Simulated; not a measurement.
**GeC+ (doublet): one geometry, many settings at distance Ge1–C2 = 2.658 Å**

Aim: run GeC+ (doublet) at one geometry under a spread of methods and options, and see what each costs and gives.

The runs use an electronic-structure code, Gaussian basis; the settings change from run to run.

20 further runs of the same task are left out: 5 for a known fault of the program, 13 that didn't finish, 2 set aside as unsound or not needed. Runs told in other sessions of the task aren't counted.

## (1) What is computed

The geometry derives from a PBE0/def2-TZVP stationary point (not a proven minimum). One bond is set to the value named and the two fragments are kept rigid. No spin-orbit coupling is included. The filled d shell of Ge may be among the frozen orbitals whatever the setting's name suggests.

2 atoms, charge 1, spin multiplicity 2.

Atoms are counted from 1 here; the program's logs count them from 0.

No contacts short enough for the rule that draws bonds.

## (2) NEVPT4(SD)(5,5)/cc-pVDZ

in.yaml

```yaml
crystal:
  periodic: [false, false, false]
  atoms:
    - {symbol: Ge, position_ang: [0.000000, 0.000000, 0.000000]}
    - {symbol: C, position_ang: [0.000000, 0.000000, 2.658000]}
basis:
  gaussian: {orbitals: cc-pVDZ}
total_charge: 1
magnetization: {spin_polarized: false, initial_magnetization: 1}
correlation: {method: fic_nevpt4_sd, electrons: outside_noble_gas, active_space: {window: {electrons: 5, orbitals: 5}, states: [{multiplicity: 2, weights: [0.5, 1]}]}}
```

On the command line:

```bash
> dft run in.yaml --threads 1 --pin off --events-out ev --progress --plain --max-ram 2393MiB
```

What it wrote (excerpt; [...] marks lines left out):

```text
Functional definition: HF
  name "HF"
  cite "Fock, Z. Phys. 61, 126 (1930) doi:10.1007/BF01340294"
  parent pbe
[...]
763 factors; integrals over basis functions are off by at most 1.5e-7 eV
[...]
mean field -57488.88672237 eV, -2112.6776196802 hartree, gradient 5.0e-6 eV, S^2 0.750000; 14 other end points of the search recorded, 0 dependent functions left out
reference -57488.88672237 eV, -2112.6776196802 hartree; 19, 18 occupied and 22, 23 virtual orbitals, 763 factors
state -57490.57208017 eV, -2112.7395554370 hartree
state -57490.57208017 eV, -2112.7395554369 hartree
state -57490.57208017 eV, -2112.7395554370 hartree; corrected -57493.80006351 eV, -2112.8581816365 hartree
state -57490.57208017 eV, -2112.7395554369 hartree; corrected -57493.80006351 eV, -2112.8581816365 hartree
state -57490.40115941 eV, -2112.7332742147 hartree
state -57490.22846806 eV, -2112.7269279249 hartree
state -57490.40115941 eV, -2112.7332742147 hartree; corrected -57493.76486940 eV, -2112.8568882768 hartree
state -57490.22846806 eV, -2112.7269279249 hartree; corrected -57493.49263349 eV, -2112.8468837916 hartree
state -57490.57208017 eV, -2112.7395554370 hartree; corrected -57493.80006351 eV, -2112.8581816365 hartree
state -57490.57208017 eV, -2112.7395554369 hartree; corrected -57493.80006351 eV, -2112.8581816365 hartree
[...]
an earlier search ended where averaged states of different weights were degenerate, so these states were given the mean of their weights and the orbitals were optimised with it
Total energy: -57493.80006351 eV, -2112.8581816365 hartree
```

It took 14 s on 1 thread of Intel Xeon at 2.60GHz, shared host.

From the report: 24 determinants; active occupations (of the averaged states) 1.95, 1.80, 0.52, 0.52, 0.20.

## (3) BCCD on ROHF/def2-mTZVP

in.yaml

```yaml
crystal:
  periodic: [false, false, false]
  atoms:
    - {symbol: Ge, position_ang: [0.000000, 0.000000, 0.000000]}
    - {symbol: C, position_ang: [0.000000, 0.000000, 2.658000]}
basis:
  gaussian: {orbitals: def2-mTZVP}
total_charge: 1
magnetization: {spin_polarized: false, initial_magnetization: 1}
correlation: {method: bccd, electrons: outside_noble_gas, diis_vectors: 2}
```

The command is unchanged.

What it wrote (excerpt; [...] marks lines left out):

```text
Functional definition: HF
  name "HF"
  cite "Fock, Z. Phys. 61, 126 (1930) doi:10.1007/BF01340294"
  parent pbe
[...]
511 factors; integrals over basis functions are off by at most 3.7e-4 eV
[...]
mean field -57489.72581799 eV, -2112.7084558752 hartree, gradient 1.8e-6 eV, S^2 0.750000; 19 other end points of the search recorded, 0 dependent functions left out
[...]
determinant -57489.72581799 eV, -2112.7084558752 hartree, with singles and doubles -57494.58785778 eV, -2112.8871325420 hartree
determinant -57489.22111559 eV, -2112.6899084044 hartree, with singles and doubles -57493.96192259 eV, -2112.8641298483 hartree
determinant -57488.86713907 eV, -2112.6769000072 hartree, with singles and doubles -57494.36195074 eV, -2112.8788306116 hartree
determinant -57488.11403995 eV, -2112.6492241248 hartree, with singles and doubles -57493.47276849 eV, -2112.8461537666 hartree
[...]
determinant -57488.86713907 eV, -2112.6769000072 hartree, with singles and doubles -57494.36932393 eV, -2112.8791015711 hartree
determinant -57487.98099573 eV, -2112.6443348402 hartree, with singles and doubles -57494.28868161 eV, -2112.8761380207 hartree
unrestricted determinant -57491.02131858 eV, -2112.7560646439 hartree, S^2 1.7781
15 core orbitals not correlated: weight in the atoms' cores, before any rotation towards them, 1.000 or more for the frozen orbitals, at most 0.000 for the correlated occupied ones
reference -57489.72581799 eV, -2112.7084558752 hartree; 4, 3 occupied and 36, 37 virtual orbitals, 511 factors
second order -3.50549819 eV of doubles, -0.06721823 eV of singles
cycle   1  -4.81669680 eV  change    2.3e-2 eV  update   2.0e-2
[...]
cycle  34  -4.81269621 eV  change   -1.0e-6 eV  update   8.1e-6
WARN: the results are in doubt because among natural orbitals full CI differs from the method by -0.089 eV
Total energy: -57494.53851420 eV, -2112.8853191988 hartree
In doubt: among natural orbitals full CI differs from the method by -0.089 eV
```

Run time: 28 s. Hardware: 1 thread of Intel Xeon at 2.60GHz, shared host.

From the report: correlation -4.8127 eV; largest double amplitude 0.22. The program marks this result as in doubt; its last lines say why.

## (4) CCSDT(Q) on UHF/cc-pVDZ

in.yaml

```yaml
crystal:
  periodic: [false, false, false]
  atoms:
    - {symbol: Ge, position_ang: [0.000000, 0.000000, 0.000000]}
    - {symbol: C, position_ang: [0.000000, 0.000000, 2.658000]}
basis:
  gaussian: {orbitals: cc-pVDZ}
total_charge: 1
magnetization: {spin_polarized: true, initial_magnetization: 1}
hamiltonian: {pseudopotentials: {relativity: scalar}}
correlation: {method: ccsdt_q, electrons: outside_noble_gas, diis_vectors: 1}
output: {forces: true}
```

The command is unchanged.

What it wrote (excerpt; [...] marks lines left out):

```text
Functional definition: HF
  name "HF"
  cite "Fock, Z. Phys. 61, 126 (1930) doi:10.1007/BF01340294"
  parent pbe
[...]
762 factors; integrals over basis functions are off by at most 1.5e-7 eV
[...]
mean field -57956.29882806 eV, -2129.8546977408 hartree, gradient 2.7e-6 eV, S^2 1.777490; 41 other end points of the search recorded, 0 dependent functions left out
determinant -57956.29882806 eV, -2129.8546977408 hartree, with singles and doubles -57959.71926398 eV, -2129.9803964427 hartree
determinant -57956.22509177 eV, -2129.8519879822 hartree, with singles and doubles -57959.62141141 eV, -2129.9768004267 hartree
determinant -57955.80050101 eV, -2129.8363845595 hartree, with singles and doubles -57959.76280526 eV, -2129.9819965551 hartree
determinant -57955.79126791 eV, -2129.8360452496 hartree, with singles and doubles -57959.39702251 eV, -2129.9685542870 hartree
[...]
determinant -57954.31089195 eV, -2129.7816424365 hartree, with singles and doubles -57959.62083575 eV, -2129.9767792717 hartree
15 core orbitals not correlated: weight in the atoms' cores, before any rotation towards them, 1.000 or more for the frozen orbitals, at most 0.000 for the correlated occupied ones
reference -57955.12768354 eV, -2129.8116589736 hartree; 4, 3 occupied and 22, 23 virtual orbitals, 762 factors
second order -3.28405459 eV of doubles, -0.00000000 eV of singles
cycle   1  -4.03252362 eV  change   -7.5e-1 eV  update   1.1e-1
[...]
cycle  23  -4.94255915 eV  change   -4.2e-8 eV  update   5.4e-7
perturbative correction -0.02369615 eV, -0.0008708175 hartree
[...]
Total energy: -57960.09393884 eV, -2129.9941654896 hartree
Relativity: scalar
Atom 0 at     0.000000     0.000000     0.000000 Å, force     0.000000     0.000000     1.361302 eV/Å
Atom 1 at     0.000000     0.000000     2.658000 Å, force    -0.000000    -0.000000    -1.361302 eV/Å
Dipole moment:    -0.000000    -0.000000    -0.067391 e Å
```

Wall time 70 s (1 thread of Intel Xeon at 2.60GHz, shared host); peak memory 0.36 GiB.

From the report: ⟨S²⟩ of the determinant 0.770 (pure doublet: 0.75); correlation -4.9663 eV; T1 0.076; largest double amplitude 0.27.

## (5) CCSD(T)/6-31G*

in.yaml

```yaml
crystal:
  periodic: [false, false, false]
  atoms:
    - {symbol: Ge, position_ang: [0.000000, 0.000000, 0.000000]}
    - {symbol: C, position_ang: [0.000000, 0.000000, 2.658000]}
basis:
  gaussian: {orbitals: "6-31G*"}
total_charge: 1
magnetization: {spin_polarized: false, initial_magnetization: 1}
hamiltonian: {xc: {name: PBE}}
correlation: {method: ccsd_t, electrons: all}
accuracy: high
scf: {lower_state_search: off}
output: {forces: true}
```

Same command.

What it wrote (excerpt; [...] marks lines left out):

```text
Functional definition: PBE
  name "PBE"
  cite "Perdew, Burke & Ernzerhof, Phys. Rev. Lett. 77, 3865 (1996) doi:10.1103/PhysRevLett.77.3865"
  parent pbe
[...]
818 factors; integrals over basis functions are off by at most 4.0e-9 eV
[...]
mean field -57521.74323015 eV, -2113.8850740700 hartree, gradient 4.0e-8 eV, S^2 0.750000; 0 other end points of the search recorded, 0 dependent functions left out
reference -57480.50668716 eV, -2112.3696590665 hartree; 19, 18 occupied and 31, 32 virtual orbitals, 818 factors
second order -11.15056580 eV of doubles, -0.83910793 eV of singles
cycle   1  -10.74586889 eV  change    9.3e-1 eV  update   1.2e-1
[...]
cycle  32  -11.55143126 eV  change    2.0e-9 eV  update   3.1e-9
perturbative correction -0.45854230 eV, -0.0168511187 hartree
WARN: these amplitudes may be one of several solutions (largest doubles amplitude 0.21, level shift 0.90 eV)
[...]
Total energy: -57492.51666072 eV, -2112.8110174541 hartree
Atom 0 at     0.000000     0.000000     0.000000 Å, force     0.000000    -0.000000     1.431370 eV/Å
Atom 1 at     0.000000     0.000000     2.658000 Å, force    -0.000000     0.000000    -1.431370 eV/Å
Dipole moment:    -0.000000     0.000000    -0.047354 e Å
Checks for a lower state left out: starts, cluster_reference, orbital_swaps, neighbouring_geometries, increment
```

Run time: 71 s. Hardware: 1 thread of Intel Xeon at 2.60GHz, shared host; peak memory 0.5 GiB.

From the report: correlation -12.0100 eV; T1 0.027; largest double amplitude 0.21. The orbitals are Kohn-Sham ones, so correlation energy and T1 don't compare with those on Hartree-Fock orbitals. The report flags that the cluster equations may have other roots.

## (6) All runs side by side

 † marks a result that the program doubts.

| level | correlated | functions | energy (eV) | time |
| --- | --- | --- | --- | --- |
| NEVPT4(SD)(5,5)/cc-pVDZ (mean of several states) | outside noble gas | 41 | -57493.8001 | 14 s |
| BCCD on ROHF/def2-mTZVP † | outside noble gas | 55 | -57494.5385 | 28 s |
| CCSDT(Q) on UHF/cc-pVDZ (relativity set) | outside noble gas | 41 | -57960.0939 | 70 s |
| CCSD(T)/6-31G* (on PBE orbitals) † | all | 50 | -57492.5167 | 71 s |

## (7) Outcome

| quantity | value |
| --- | --- |
| runs | 4 |
| quickest | NEVPT4(SD)(5,5)/cc-pVDZ (mean of several states), 14 s |
| slowest | CCSD(T)/6-31G* (on PBE orbitals) †, 71 s |

In words: Total energies in different bases, with other cores or another treatment of relativity can't be set against each other. «valence» and «outside noble gas» are the program's key words; the logs give how many orbitals each freezes, and for Ga to Kr the 3d shell needn't follow the word's plain sense. CCSD(T)/6-31G* (on PBE orbitals) † took 5 times as long as NEVPT4(SD)(5,5)/cc-pVDZ (mean of several states); the jobs differ in more than the method.
